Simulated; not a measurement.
# AlCu3: normal modes, part 2 of 4

The task, for AlCu3: relax the cell and get the zone-centre phonons.

DFT PBEsol, scalar-relativistic, plane waves, PAW. The steps go on from the part before.

## (3) Full relaxation

input.yaml: that of step 2 with these lines changed.

```diff
@@ -17,3 +17,3 @@
 kpoints:
-  mp_grid: { grid: [4, 4, 4] }
+  mp_grid: { grid: [8, 8, 8] }
 hamiltonian:
@@ -26 +26,10 @@
   eigenvalues: true
+  write_density: true
+  write_potential: true
+  elf: true
+  volumetric_format: npy
+relax:
+  adjacent_minimum: "off"
+  f_tol: 0.005
+  max_steps: 80
+  cell: { stress_tol: 0.05 }
```

Command:

```sh
dft run input.yaml --threads 2 --pin off --max-ram 5120MiB --backend cpu --events-out ev --progress --plain --runs-dir out
```

Output:

```text
Warning: RAYON_NUM_THREADS=2 ignored (pool sized by the plan → 2); use --threads N
Engine: dft, x86_64-unknown-linux-gnu
Pseudopotentials: kind: paw
Pseudopotential: Al, paw, valence charge 3, recommended cutoff 420 eV (normal), Al.paw
Pseudopotential: Cu, paw, valence charge 19, recommended cutoff 420 eV (normal), Cu.paw
Functional definition: PBEsol
  exchange = pbesol_x
  correlation = pbesol_c
Crystal: 8 atoms, lattice volume = 96.141 Å³
Basis set: ecut = 420 eV, 1875 PW (Γ), exchange–correlation on 60×72×64 points (8 copies of the dense FFT grid, shifted against one another)
Bands: 72, of which v1, the nominal top of the filled ones, is band 60 counted from 1 (59 counted from 0)
Symmetry: 8 space group operations
Space group: Pmmn (ITA 59), of the structure as read, at distance tolerance 4.6e-5 Å
k-points: 125 of 512
Non-local potential: Al, projectors of the file, l = 0: 2, l = 1: 2, l = 2: 1
Non-local potential: Cu, projectors of the file, l = 0: 3, l = 1: 2, l = 2: 3, l = 3: 1
PAW form: soft (Blöchl's): semilocal exchange-correlation on the pseudo side does not see the compensation charge
PAW frozen core: Al, regenerated for the run's functional, and the local potential with it (the file was generated under x = pbe(κ = 0.804, μ = 0.2195149727645171), c = pbe(β = 0.06672455060314922))
PAW frozen core: Cu, regenerated for the run's functional, and the local potential with it (the file was generated under x = pbe(κ = 0.804, μ = 0.2195149727645171), c = pbe(β = 0.06672455060314922))
PAW one-centre angular grid: Al, 110 points (default); XC on 64 Gauss nodes
PAW one-centre angular grid: Cu, 590 points (default); XC on 64 Gauss nodes
Initial density: superposition of atomic densities (neutral atoms: chi_scale 0, normalization atom), corrected by the library's trained network
Initial wavefunctions: pseudopotential atomic-orbital guess
Functional: x = pbesol(κ = 0.804, μ = 0.12345679012345678), c = pbesol(β = 0.046)
SCF iter   1: F=—  HF=-40583.394081 eV  |F-HF|=—  |Δ(HF+E_count)|=         —  Δρ=1.54e-2  dr2=1.14e-1  ethr=1.77e-3  ⟨swp⟩=5.2  Hψ=32542  notcnv=0  defer=145
preconditioner: auto → Kerker (q_TF=auto, 2.831 Å⁻¹)  [metal: Δε(μ)=0.050 eV  Ē_g=8.784 eV  σ=0.100 eV  W_gap=0.27  n_scr=34 (ndim 8)  ℏωp=32.1 eV  f_vac=0.000  D(μ)=2.68/eV (n_scr^D=18)]
SCF iter   2: F=—  HF=-40583.368230 eV  |F-HF|=—  |Δ(HF+E_count)|=   2.59e-2  Δρ=1.40e-3  dr2=1.46e-3  ethr=9.50e-5  ⟨swp⟩=2.0  Hψ=15214  notcnv=0  defer=633
SCF iter   3: F=—  HF=-40583.367021 eV  |F-HF|=—  |Δ(HF+E_count)|=   1.21e-3  Δρ=1.68e-3  dr2=1.71e-3  ethr=1.21e-6  ⟨swp⟩=2.0  Hψ=15110  notcnv=0  defer=633
SCF iter   4: F=—  HF=-40583.366492 eV  |F-HF|=—  |Δ(HF+E_count)|=   5.30e-4  Δρ=6.03e-4  dr2=2.63e-4  ethr=1.21e-6  ⟨swp⟩=2.7  Hψ=12905  notcnv=0  defer=633
SCF iter   5: F=—  HF=-40583.366417 eV  |F-HF|=—  |Δ(HF+E_count)|=   7.49e-5  Δρ=2.08e-4  dr2=4.56e-5  ethr=2.19e-7  ⟨swp⟩=2.1  Hψ=12318  notcnv=0  defer=633
SCF iter   6: F=—  HF=-40583.366449 eV  |F-HF|=—  |Δ(HF+E_count)|=   3.25e-5  Δρ=1.22e-4  dr2=1.02e-5  ethr=3.80e-8  ⟨swp⟩=2.0  Hψ=12869  notcnv=0  defer=633
SCF iter   7: F=—  HF=-40583.366446 eV  |F-HF|=—  |Δ(HF+E_count)|=   3.41e-6  Δρ=1.62e-5  dr2=3.90e-7  ethr=8.49e-9  ⟨swp⟩=2.0  Hψ=14977  notcnv=0  defer=633
SCF iter   8: F=-40583.366446 eV  HF=-40583.366446 eV  |F-HF|=8.21e-9  |Δ(HF+E_count)|=   7.79e-8  Δρ=4.98e-6  dr2=1.97e-8  ethr=8.33e-11  ⟨swp⟩=11.4  Hψ=60888  notcnv=0
SCF 1 converged in 8 iterations: F = -40583.366446 eV  dr2 = 1.97e-8
relax step   1: F+E_penalty+E_count = -40583.36644567 eV  Δ(F+E_penalty+E_count) = +0.000e0 eV  max|allowed force component| = 7.641e-2 eV/Å  Δτ_max = 0.0000 Å  P = -0.861 GPa  Ω = 96.141 Å³  (8 SCF iters, dr2 threshold 1.00e-7 eV, accepted)
Crystal: 8 atoms, lattice volume = 95.812 Å³
Basis set: ecut = 420 eV, 1859 PW (Γ), exchange–correlation on 60×72×64 points (8 copies of the dense FFT grid, shifted against one another)
Initial density: handed on by an earlier stage of this run
Initial wavefunctions: those handed on with the density
iter 1 solved again at ethr=1.74e-6 eV; its pass at ethr=3.10e-3 eV (dr2=2.09e-3 eV) is discarded
SCF iter   1: F=—  HF=-40583.370241 eV  |F-HF|=—  |Δ(HF+E_count)|=         —  Δρ=1.76e-3  dr2=2.00e-3  ethr=1.74e-6  ⟨swp⟩=2.1  Hψ=34657  notcnv=0
preconditioner: auto → Kerker (q_TF=auto, 2.833 Å⁻¹)  [metal: Δε(μ)=0.012 eV  Ē_g=8.867 eV  σ=0.100 eV  W_gap=0.07  n_scr=34 (ndim 8)  ℏωp=32.2 eV  f_vac=0.001  D(μ)=2.61/eV (n_scr^D=18)]
SCF iter   2: F=—  HF=-40583.369832 eV  |F-HF|=—  |Δ(HF+E_count)|=   4.10e-4  Δρ=5.98e-4  dr2=2.68e-4  ethr=1.67e-6  ⟨swp⟩=2.5  Hψ=12746  notcnv=0
SCF iter   3: F=—  HF=-40583.369758 eV  |F-HF|=—  |Δ(HF+E_count)|=   7.36e-5  Δρ=3.52e-4  dr2=1.05e-4  ethr=2.24e-7  ⟨swp⟩=2.1  Hψ=13215  notcnv=0
SCF iter   4: F=—  HF=-40583.369734 eV  |F-HF|=—  |Δ(HF+E_count)|=   2.39e-5  Δρ=7.72e-5  dr2=3.24e-6  ethr=8.76e-8  ⟨swp⟩=2.1  Hψ=12834  notcnv=0
iter 5 did not close the SCF: its close was put off for the readings that it lacked (scf_convergence_deferred on its scf_iter line)
SCF iter   5: F=-40583.369735 eV  HF=-40583.369735 eV  |F-HF|=5.14e-8  |Δ(HF+E_count)|=   1.20e-6  Δρ=1.45e-5  dr2=1.50e-7  ethr=2.70e-9  ⟨swp⟩=2.0  Hψ=13475  notcnv=0
SCF iter   6: F=-40583.369735 eV  HF=-40583.369735 eV  |F-HF|=3.55e-8  |Δ(HF+E_count)|=   1.30e-7  Δρ=5.85e-6  dr2=3.86e-8  ethr=1.25e-10  ⟨swp⟩=5.6  Hψ=54461  notcnv=0
SCF 2 converged in 6 iterations: F = -40583.369735 eV  dr2 = 3.86e-8
relax step   2: F+E_penalty+E_count = -40583.36973541 eV  Δ(F+E_penalty+E_count) = -3.290e-3 eV  max|allowed force component| = 5.808e-2 eV/Å  Δτ_max = 0.0051 Å  P = -0.353 GPa  Ω = 95.812 Å³  energy of the carried Pulay correction = +1.795e-4 eV  (6 SCF iters, dr2 threshold 8.00e-7 eV, accepted)
Crystal: 8 atoms, lattice volume = 95.497 Å³
iter 1 solved again at ethr=4.23e-6 eV; its pass at ethr=3.10e-3 eV (dr2=5.07e-3 eV) is discarded
SCF iter   1: F=—  HF=-40583.374698 eV  |F-HF|=—  |Δ(HF+E_count)|=         —  Δρ=2.92e-3  dr2=5.03e-3  ethr=4.23e-6  ⟨swp⟩=2.3  Hψ=37094  notcnv=0
preconditioner: auto → Kerker (q_TF=auto, 2.834 Å⁻¹)  [metal: Δε(μ)=0.016 eV  Ē_g=8.903 eV  σ=0.100 eV  W_gap=0.09  n_scr=34 (ndim 8)  ℏωp=32.2 eV  f_vac=0.001  D(μ)=2.48/eV (n_scr^D=18)]
SCF iter   2: F=—  HF=-40583.373208 eV  |F-HF|=—  |Δ(HF+E_count)|=   1.49e-3  Δρ=1.46e-3  dr2=1.38e-3  ethr=4.19e-6  ⟨swp⟩=2.0  Hψ=13157  notcnv=0
SCF iter   3: F=—  HF=-40583.372610 eV  |F-HF|=—  |Δ(HF+E_count)|=   5.98e-4  Δρ=6.87e-4  dr2=3.00e-4  ethr=1.15e-6  ⟨swp⟩=2.0  Hψ=13832  notcnv=0
SCF iter   4: F=—  HF=-40583.372564 eV  |F-HF|=—  |Δ(HF+E_count)|=   4.58e-5  Δρ=1.26e-4  dr2=6.68e-6  ethr=2.50e-7  ⟨swp⟩=2.0  Hψ=13084  notcnv=0
iter 5 did not close the SCF: its close was put off for the readings that it lacked (scf_convergence_deferred on its scf_iter line)
SCF iter   5: F=-40583.372566 eV  HF=-40583.372566 eV  |F-HF|=6.52e-8  |Δ(HF+E_count)|=   1.61e-6  Δρ=1.63e-5  dr2=2.25e-7  ethr=5.57e-9  ⟨swp⟩=2.6  Hψ=14593  notcnv=0
SCF iter   6: F=-40583.372566 eV  HF=-40583.372566 eV  |F-HF|=1.41e-8  |Δ(HF+E_count)|=   1.34e-7  Δρ=6.20e-6  dr2=3.32e-8  ethr=1.87e-10  ⟨swp⟩=5.6  Hψ=54090  notcnv=0
SCF 3 converged in 6 iterations: F = -40583.372566 eV  dr2 = 3.32e-8
relax step   3: F+E_penalty+E_count = -40583.37256581 eV  Δ(F+E_penalty+E_count) = -2.830e-3 eV  max|allowed force component| = 1.207e-2 eV/Å  Δτ_max = 0.0139 Å  P = +0.149 GPa  Ω = 95.497 Å³  energy of the carried Pulay correction = +3.525e-4 eV  (6 SCF iters, dr2 threshold 8.00e-7 eV, accepted)
Crystal: 8 atoms, lattice volume = 95.592 Å³
iter 1 solved again at ethr=8.89e-7 eV; its pass at ethr=3.10e-3 eV (dr2=1.07e-3 eV) is discarded
SCF iter   1: F=—  HF=-40583.373396 eV  |F-HF|=—  |Δ(HF+E_count)|=         —  Δρ=1.31e-3  dr2=1.06e-3  ethr=8.89e-7  ⟨swp⟩=2.1  Hψ=35915  notcnv=0
preconditioner: auto → Kerker (q_TF=auto, 2.834 Å⁻¹)  [metal: Δε(μ)=0.011 eV  Ē_g=8.908 eV  σ=0.100 eV  W_gap=0.06  n_scr=34 (ndim 8)  ℏωp=32.2 eV  f_vac=0.001  D(μ)=2.41/eV (n_scr^D=18)]
SCF iter   2: F=—  HF=-40583.373075 eV  |F-HF|=—  |Δ(HF+E_count)|=   3.21e-4  Δρ=7.10e-4  dr2=3.41e-4  ethr=8.80e-7  ⟨swp⟩=1.0  Hψ=9000  notcnv=0
SCF iter   3: F=—  HF=-40583.372928 eV  |F-HF|=—  |Δ(HF+E_count)|=   1.47e-4  Δρ=3.43e-4  dr2=6.99e-5  ethr=2.84e-7  ⟨swp⟩=2.0  Hψ=13923  notcnv=0
SCF iter   4: F=—  HF=-40583.372915 eV  |F-HF|=—  |Δ(HF+E_count)|=   1.39e-5  Δρ=5.40e-5  dr2=1.39e-6  ethr=5.83e-8  ⟨swp⟩=2.0  Hψ=14002  notcnv=0
SCF iter   5: F=—  HF=-40583.372915 eV  |F-HF|=—  |Δ(HF+E_count)|=   2.61e-7  Δρ=2.32e-5  dr2=3.23e-7  ethr=1.16e-9  ⟨swp⟩=2.0  Hψ=13660  notcnv=0
SCF iter   6: F=-40583.372915 eV  HF=-40583.372915 eV  |F-HF|=2.48e-8  |Δ(HF+E_count)|=   5.56e-8  Δρ=4.91e-6  dr2=2.02e-8  ethr=1.84e-10  ⟨swp⟩=7.1  Hψ=51351  notcnv=0
SCF 4 converged in 6 iterations: F = -40583.372915 eV  dr2 = 2.02e-8
relax step   4: F+E_penalty+E_count = -40583.37291469 eV  Δ(F+E_penalty+E_count) = -3.489e-4 eV  max|allowed force component| = 2.717e-3 eV/Å  Δτ_max = 0.0054 Å  P = +0.004 GPa  Ω = 95.592 Å³  energy of the carried Pulay correction = +3.001e-4 eV  (6 SCF iters, dr2 threshold 2.21e-7 eV, accepted)
Basis set: ecut = 420 eV, 1859 PW (Γ), exchange–correlation on 60×72×60 points (8 copies of the dense FFT grid, shifted against one another)
Initial wavefunctions: pseudopotential atomic-orbital guess (no wavefunctions were taken with the density)
iter 1 solved again at ethr=2.79e-8 eV; its pass at ethr=3.10e-3 eV (dr2=3.34e-5 eV) is discarded
SCF iter   1: F=—  HF=-40583.372655 eV  |F-HF|=—  |Δ(HF+E_count)|=         —  Δρ=9.10e-5  dr2=2.13e-7  ethr=2.79e-8  ⟨swp⟩=3.0  Hψ=54764  notcnv=0
preconditioner: auto → Kerker (q_TF=auto, 2.834 Å⁻¹)  [metal: Δε(μ)=0.011 eV  Ē_g=8.905 eV  σ=0.100 eV  W_gap=0.06  n_scr=34 (ndim 8)  ℏωp=32.2 eV  f_vac=0.001  D(μ)=2.41/eV (n_scr^D=18)]
SCF iter   2: F=—  HF=-40583.372613 eV  |F-HF|=—  |Δ(HF+E_count)|=   4.22e-5  Δρ=4.65e-5  dr2=6.66e-8  ethr=1.78e-10  ⟨swp⟩=2.0  Hψ=15839  notcnv=0
SCF iter   3: F=—  HF=-40583.372613 eV  |F-HF|=—  |Δ(HF+E_count)|=   1.49e-8  Δρ=7.39e-6  dr2=8.18e-9  ethr=5.55e-11  ⟨swp⟩=2.4  Hψ=13511  notcnv=0
SCF iter   4: F=—  HF=-40583.372613 eV  |F-HF|=—  |Δ(HF+E_count)|=   2.23e-9  Δρ=7.82e-7  dr2=3.60e-10  ethr=6.82e-12  ⟨swp⟩=2.1  Hψ=13277  notcnv=0
SCF iter   5: F=—  HF=-40583.372613 eV  |F-HF|=—  |Δ(HF+E_count)|=  7.28e-12  Δρ=3.15e-7  dr2=1.15e-10  ethr=1.00e-12  ⟨swp⟩=1.0  Hψ=9000  notcnv=0
SCF iter   6: F=-40583.372613 eV  HF=-40583.372613 eV  |F-HF|=2.91e-11  |Δ(HF+E_count)|=  5.09e-11  Δρ=1.68e-7  dr2=2.78e-11  ethr=1.00e-12  ⟨swp⟩=5.2  Hψ=38397  notcnv=0
SCF 5 converged in 6 iterations: F = -40583.372613 eV  dr2 = 2.78e-11
relax step   5: F+E_penalty+E_count = -40583.37261327 eV  Δ(F+E_penalty+E_count) = +3.014e-4 eV  max|allowed force component| = 2.708e-3 eV/Å  Δτ_max = 0.0000 Å  P = +0.007 GPa  Ω = 95.592 Å³  stress off target by 2.21e-2 GPa  SCF on the basis re-selected at this cell (its energy is not comparable with the rows above)  (6 SCF iters)
basis re-selected at this cell: Δ(F+E_penalty+E_count) = +3.014e-4 eV, ΔP = +0.002 GPa vs the last step (what re-selecting the basis moved, of the pressure what is left beyond the Pulay correction that the steps carried, after the strain that the cell walked since its last selection, with what the two solves' SCF thresholds leave and, on support functions, any second-order correction that the steps lacked; it is no measure of the basis error at this ecutwfc). The dense FFT grid was sized anew with the basis: this SCF ran on 30×36×30 points, the steps before it on 30×36×32, so part of this shift can come from that change (see relax.cell in the input reference). This SCF's stress stands 2.21e-2 GPa from its target on what of the cell is left free (relax.cell.stress_tol is 5.00e-2 GPa) and its largest allowed force component is 2.71e-3 eV/Å (relax.f_tol is 5.00e-3 eV/Å): within both
SCF converged after 6 iterations
Free energy (F): -40583.372613 eV
Harris-Foulkes:  -40583.372613 eV  (|F-HF|=2.91e-11)
Internal energy: -40583.360543 eV  (E = F + TS)
E sigma→0 (E₀):  -40583.366578 eV
Entropy (-TS):   -0.012070 eV (-1.509 meV/atom)
Fermi energy:    15.430337 eV
--- Per-component energies (eV) ---
  E_band       = -2302.275293
  E_kinetic    = 1853.095802
  E_local      = -27791.181492  (includes V_loc(G=0)·N_el)
  E_nonlocal   = 2358.659528
  E_hartree    = 12361.179448
  E_xc         = -618.625381
  E_vxc        = -758.159037  (∫ρ·V_xc dr)
  E_paw        = -10658.276244  (= ΣΔE_a)
  E_vpaw       = -2687.049424  (= ΣTr[D̂ρ^β])
  E_aug_tail   = 0.001450  (compensation charges beyond the density's cutoff)
  E_ewald      = -18089.489147
  E_core_change = 1.275491  (= ΣΔE_core)
  E_smearing   = -0.012070  (= −TS)
  E_closure    = 0.000000  (closes the sum)
  Σ components = -40583.372613   (vs F -40583.372613, Δ=0.00e0)
--- Forces (eV/Å), atoms counted from 1 ---
  atom   1  Al    -0.00000000     0.00000000     0.00270756
  atom   2  Al     0.00000000    -0.00000000    -0.00270756
  atom   3  Cu     0.00000000     0.00000000     0.00024034
  atom   4  Cu    -0.00000000    -0.00000000    -0.00024034
  atom   5  Cu     0.00000000     0.00023057    -0.00126928
  atom   6  Cu    -0.00000000    -0.00023057    -0.00126928
  atom   7  Cu    -0.00000000    -0.00023057     0.00126928
  atom   8  Cu     0.00000000     0.00023057     0.00126928
  max |Σ_I F_I| component: 5.20e-18 eV/Å
--- Stress (GPa, compression-positive) ---
       -0.011178      -0.000000       0.000000
       -0.000000       0.022139      -0.000000
        0.000000      -0.000000       0.009332
  P = ⅓ Tr σ = 0.0068 GPa (0.068 kbar)
--- Band table (eV; the first three rows and the last of 125) ---
  k-point 0: bands = ["-97.4186", "-97.4154", "-97.4038", "-97.4024", "-97.4022", "-97.3977", "-54.9749", "-54.9735", "-54.9714", "-54.9615", "-54.9491", "-54.9489", "-54.9436", "-54.9397", "-54.9296", "-54.9257", "-54.9207", "-54.9149", "-54.9068", "-54.8994", "-54.8807", "-54.8739", "-54.8705", "-54.8695", "4.6855", "9.0473", "9.4959", "10.2028", "10.4544", "10.6134", "10.7341", "10.7698", "10.9213", "10.9396", "11.0144", "11.2271", "11.3803", "11.5250", "11.7020", "11.7658", "11.8236", "12.0006", "12.0280", "12.0817", "12.1619", "12.3735", "12.4880", "12.5439", "12.7027", "12.7412", "12.7822", "12.8822", "12.8992", "12.9152", "12.9869", "13.1544", "13.2515", "13.7893", "14.2155", "15.1096", "17.1229", "18.7019", "19.0753", "19.4238", "19.5569", "19.9011", "20.0196", "20.9011", "21.2231", "21.5902", "21.8843", "23.0530"]
  k-point 1: bands = ["-97.4184", "-97.4154", "-97.4042", "-97.4024", "-97.4020", "-97.3977", "-54.9767", "-54.9733", "-54.9710", "-54.9606", "-54.9495", "-54.9486", "-54.9436", "-54.9393", "-54.9289", "-54.9245", "-54.9207", "-54.9154", "-54.9068", "-54.8990", "-54.8815", "-54.8749", "-54.8705", "-54.8695", "4.8054", "8.9714", "9.5705", "9.8858", "10.4177", "10.6225", "10.7510", "10.8963", "10.9063", "10.9303", "11.0446", "11.2003", "11.3674", "11.5079", "11.7286", "11.7410", "11.8492", "12.0071", "12.0284", "12.0457", "12.2272", "12.2825", "12.3708", "12.4823", "12.5402", "12.6894", "12.7191", "12.9122", "12.9665", "12.9846", "13.1698", "13.2458", "13.3691", "13.4822", "14.1981", "16.0430", "17.1601", "17.6212", "17.8905", "19.7621", "20.0198", "20.3335", "20.4190", "20.6382", "21.1731", "21.5574", "21.9112", "23.9069"]
  k-point 2: bands = ["-97.4178", "-97.4155", "-97.4049", "-97.4024", "-97.4018", "-97.3977", "-54.9794", "-54.9743", "-54.9699", "-54.9583", "-54.9504", "-54.9484", "-54.9435", "-54.9380", "-54.9268", "-54.9220", "-54.9205", "-54.9164", "-54.9068", "-54.8981", "-54.8839", "-54.8774", "-54.8706", "-54.8694", "5.1608", "8.4441", "9.5971", "9.7799", "10.4057", "10.5274", "10.7146", "10.8821", "10.9019", "11.0315", "11.1437", "11.2653", "11.3111", "11.5264", "11.6818", "11.7808", "11.8190", "11.9522", "11.9700", "12.0016", "12.0840", "12.3363", "12.3878", "12.4605", "12.5342", "12.6434", "12.6541", "12.8157", "12.9420", "13.0411", "13.2070", "13.2222", "13.2379", "14.1579", "14.2753", "16.4932", "16.5402", "17.1200", "17.7784", "18.6847", "20.0729", "20.3669", "20.4599", "20.9517", "21.2099", "22.9826", "23.1095", "24.3082"]
  k-point 124: bands = ["-97.4154", "-97.4154", "-97.4025", "-97.4025", "-97.4022", "-97.4022", "-54.9873", "-54.9873", "-54.9480", "-54.9480", "-54.9450", "-54.9450", "-54.9344", "-54.9344", "-54.9271", "-54.9271", "-54.9179", "-54.9179", "-54.9035", "-54.9035", "-54.8865", "-54.8865", "-54.8777", "-54.8777", "8.7681", "8.7681", "9.3368", "9.3368", "9.6619", "9.6619", "10.1216", "10.1216", "11.1476", "11.1476", "11.2626", "11.2626", "11.4618", "11.4618", "11.6826", "11.6826", "11.7472", "11.7472", "11.9567", "11.9567", "12.1173", "12.1173", "12.3854", "12.3854", "12.3884", "12.3884", "12.9922", "12.9922", "13.0758", "13.0758", "13.0761", "13.0761", "13.1776", "13.1776", "13.4527", "13.4527", "13.5469", "13.5469", "22.1874", "22.1874", "22.6676", "22.6676", "23.1942", "23.1942", "23.3751", "23.3751", "25.1753", "25.1753"]
--- Relaxed structure (4 steps of the walk, 4 accepted, 1 SCFs on fresh bases) ---
  F+E_penalty+E_count = -40583.37261327 eV   max|allowed force component| = 2.708e-3 eV/Å   (the final SCF, on the basis selected at the relaxed cell)
  cell:  # Å, volume = 95.5922 Å³
    - [4.175640832681642, 6.578102544838275e-35, -6.314983001691756e-33]
    - [8.051376539325905e-35, 5.118321152241454, -8.521040170786583e-34]
    - [-8.345765747271444e-33, -7.527780685453705e-34, 4.472720182397974]
  atoms:
    - { symbol: Al, position: [2.5604066235284203e-35, 1.9902801286000703e-21, 0.6642284160012345] }
    - { symbol: Al, position: [0.5, 0.49999999999999994, 0.3357715839987655] }
    - { symbol: Cu, position: [2.6215739623896063e-34, 0.49999999999999994, 0.6680840758534136] }
    - { symbol: Cu, position: [0.5, 1.9902801286000703e-21, 0.33191592414658644] }
    - { symbol: Cu, position: [-6.094054828545671e-35, 0.2510188890448947, 0.1639074278972666] }
    - { symbol: Cu, position: [-3.786232372838111e-35, 0.7489811109551052, 0.1639074278972666] }
    - { symbol: Cu, position: [0.5, 0.24898111095510525, 0.8360925721027335] }
    - { symbol: Cu, position: [0.5, 0.7510188890448947, 0.8360925721027335] }
```

It took 1.8 min on 2 threads of Intel Xeon Platinum 8375C at 2.90GHz (Ice Lake), shared host; peak memory 0.91 GiB.

Relaxation path:

| step | energy from step 1 (eV/cell) | largest force component (eV/Å) | pressure (GPa) | volume (Å³) |
| --- | --- | --- | --- | --- |
| 1 | 0.0000 | 0.0764 | -0.86 | 96.14 |
| 2 | -0.0033 | 0.0581 | -0.35 | 95.81 |
| 3 | -0.0061 | 0.0121 | 0.15 | 95.50 |
| 4 | -0.0065 | 0.0027 | 0.00 | 95.59 |
| 5 | -0.0062 | 0.0027 | 0.01 | 95.59 |

Step 1 is the start. Step 5 repeats the geometry before it on a plane-wave basis chosen anew for that cell, so its energy need not be comparable with the rows above.

|  | before | after | change |
| --- | --- | --- | --- |
| a (Å) | 4.173 | 4.176 | +0.1 % |
| b (Å) | 5.107 | 5.118 | +0.2 % |
| c (Å) | 4.512 | 4.473 | -0.9 % |
| volume (Å³/atom) | 12.02 | 11.95 | -0.6 % |
| shortest distance (Å) | 2.537 | 2.549 | +0.4 % |
| space group (0.01 Å) | Pmmn | Pmmn | same |

Forces and stress were held to the start's 8 operations: a distortion of lower symmetry was not tested.

Density in a lattice plane of the grid's cell (edges 5.12 and 4.47 Å, at 0.000 of the third edge), which holds Al and Cu.

Ten even steps from '0' (0.06 e/Å³) to '9' (64.33 e/Å³):
```
000000000000000000000000
000000000000000000000000
000000000000000000000000
000000000001110000000000
000000000014641000000000
000000000026962000000000
000000000013531000000000
000000000001110000000000
000000000000000000000000
000000000000000000000000
000000000000000000000000
000000000000000000000000
000000110000000001100000
000013531000000013531000
000026962000000026962000
000014541000000014541000
000001110000000001110000
000000000000000000000000
```
Columns run along the first of these edges and rows up along the second, over one cell in 24 and 18 even steps from the bottom left corner. Atoms in the plane (fractional): Al at (0.00, 0.66), Cu at (0.50, 0.67), Cu at (0.25, 0.16), Cu at (0.75, 0.16).

ELF in the same plane.

Values, 10 rows by 12 columns:
```
0.48 0.48 0.37 0.27 0.24 0.21 0.18 0.21 0.24 0.27 0.37 0.48
0.11 0.29 0.55 0.42 0.20 0.21 0.29 0.21 0.20 0.42 0.55 0.29
0.15 0.03 0.45 0.40 0.19 0.44 0.88 0.44 0.19 0.40 0.45 0.03
0.08 0.05 0.43 0.39 0.19 0.34 0.70 0.34 0.19 0.39 0.43 0.05
0.29 0.41 0.48 0.37 0.22 0.18 0.20 0.18 0.22 0.37 0.48 0.41
0.52 0.45 0.28 0.20 0.21 0.26 0.25 0.26 0.21 0.20 0.28 0.45
0.36 0.21 0.21 0.26 0.20 0.18 0.32 0.18 0.20 0.26 0.21 0.21
0.26 0.17 0.42 0.83 0.43 0.18 0.25 0.18 0.43 0.83 0.42 0.17
0.27 0.18 0.35 0.68 0.36 0.17 0.25 0.17 0.36 0.68 0.35 0.18
0.37 0.25 0.19 0.20 0.17 0.19 0.28 0.19 0.17 0.20 0.19 0.25
```
Columns run along the first of these edges and rows up along the second, over one cell in 12 and 10 even steps from the bottom left corner. Atoms in the plane (fractional): Al at (0.00, 0.66), Cu at (0.50, 0.67), Cu at (0.25, 0.16), Cu at (0.75, 0.16).

Both are smooth fields of the valence electrons: close to the nuclei they are not physical.

Outside the cores ELF peaks at 0.56 beside Al, off the lines to its neighbours, 1.0 Å from Al; 0.56 on the Al–Cu line, 1.0 Å from Al.

[end of part 2 of 4]
